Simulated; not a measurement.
# YRePt: a trial structure relaxed, part 3 of 3

Aim: relax a trial structure of YRePt and see where it ends.

DFT PBE, scalar-relativistic, plane waves, PAW. Earlier steps stand in the parts before.

### 6 The same system, input altered

The input, input.yaml:

```yaml
crystal:
  lattice:
    - [4.3107715662, 0.0, 0.0]
    - [-2.1553857831, 3.7332376862, 0.0]
    - [0.0, 0.0, 3.9836460542]
  atoms:
    - { symbol: "Y", position: [0.0, 0.0, 0.5] }
    - { symbol: Re, position: [0.6666666667, 0.3333333333, 0.0] }
    - { symbol: Pt, position: [0.3333333333, 0.6666666667, 0.0] }
basis:
  ecutwfc: 420
kpoints:
  mp_grid: { grid: [12, 12, 12] }
hamiltonian:
  xc: pbe
scf:
  occupations: { method: gaussian, width: 0.1 }
  max_iter: 50
output:
  forces: true
  eigenvalues: true
  stress: true
total_charge: 10
```

Command:

```sh
dft run input.yaml --threads 1 --pin off --max-ram 2560MiB --backend cpu --events-out ev --progress --plain --runs-dir out
```

The program printed, cut to the lines that bear on the results:

```text
Warning: RAYON_NUM_THREADS=1 ignored (pool sized by the plan → 1); use --threads N
[...]
Pseudopotentials: kind: paw
Pseudopotential: Y, paw, valence charge 11, recommended cutoff 420 eV (normal), Y.paw
Pseudopotential: Re, paw, valence charge 15, recommended cutoff 420 eV (normal), Re.paw
Pseudopotential: Pt, paw, valence charge 18, recommended cutoff 420 eV (normal), Pt.paw
Functional definition: PBE
[...]
Crystal: 3 atoms, lattice volume = 64.109 Å³
[...]
Fermi energy:    9.219990 eV
[...]
--- Forces (eV/Å), atoms counted from 1 ---
  atom   1  Y     -0.00000000    -0.00000000    -0.00000000
  atom   2  Re     0.00000000    -0.00000000    -0.00000000
  atom   3  Pt    -0.00000000     0.00000000     0.00000000
[...]
--- Stress (GPa, compression-positive) ---
       98.282502       0.000000      -0.000000
        0.000000      98.282502       0.000000
       -0.000000       0.000000      70.238385
  P = ⅓ Tr σ = 88.9345 GPa (889.345 kbar)
--- Band table (eV; the first three rows and the last of 133) ---
[... band rows left out ...]
[...]
```

It took 30 s on 1 thread of Intel Xeon at 2.70GHz, shared host; peak memory 0.51 GiB.

### 7 A look at that input

The run converged and reported no error. It gives a pressure of 89 GPa, far from the sound run.

The suspect setting: total_charge is 10. The net charge is not the one intended, so the run treats another number of electrons.

The way back: delete total_charge (the default then holds).

| run | ending | energy change | pressure (GPa) | gap (eV) | force (eV/Å) | cycles | time |
| --- | --- | --- | --- | --- | --- | --- | --- |
| step 5 | converged | - | 0.0 | 0.00 | 0.00 | - | 2.5 min |
| altered | converged | not comparable | 88.9 | 0.75 | 0.00 | 13 | 30 s |

A change of charge puts the total energy on another scale; the pressure goes from 0.0 to 88.9 GPa and a gap of 0.75 eV opens on the mesh. A charged periodic cell is neutralised by a uniform background, so its energy and pressure also depend on the cell's size.

### 8 Outcome

This closing draws on all 3 parts. Changes of volume or cell count from the first structure of part 1.

| quantity | value |
| --- | --- |
| symmetry at the end (tolerance 0.05 Å) | space group P-6m2 (No. 187) |
| conventional cell | a = 4.311 Å, b = 4.311 Å, c = 3.984 Å, α = 90.00°, β = 90.00°, γ = 120.00° |
| volume | 21.37 Å³/atom |
| energy over the elements | -0.16 eV/atom |
| gap on the mesh | none (metal) |

In words: The symmetry goes from space group Pm (No. 6) to space group P-6m2 (No. 187), and the volume per atom grows by 24.3 % from the first guess. It lies below the elements, which doesn't yet make it stable: competing phases were not computed in this session. No finished test with a distortion of lower symmetry is shown, so the end may be a saddle point. Spin-orbit coupling is left out for Pt, Re. Other magnetic orders were not searched.
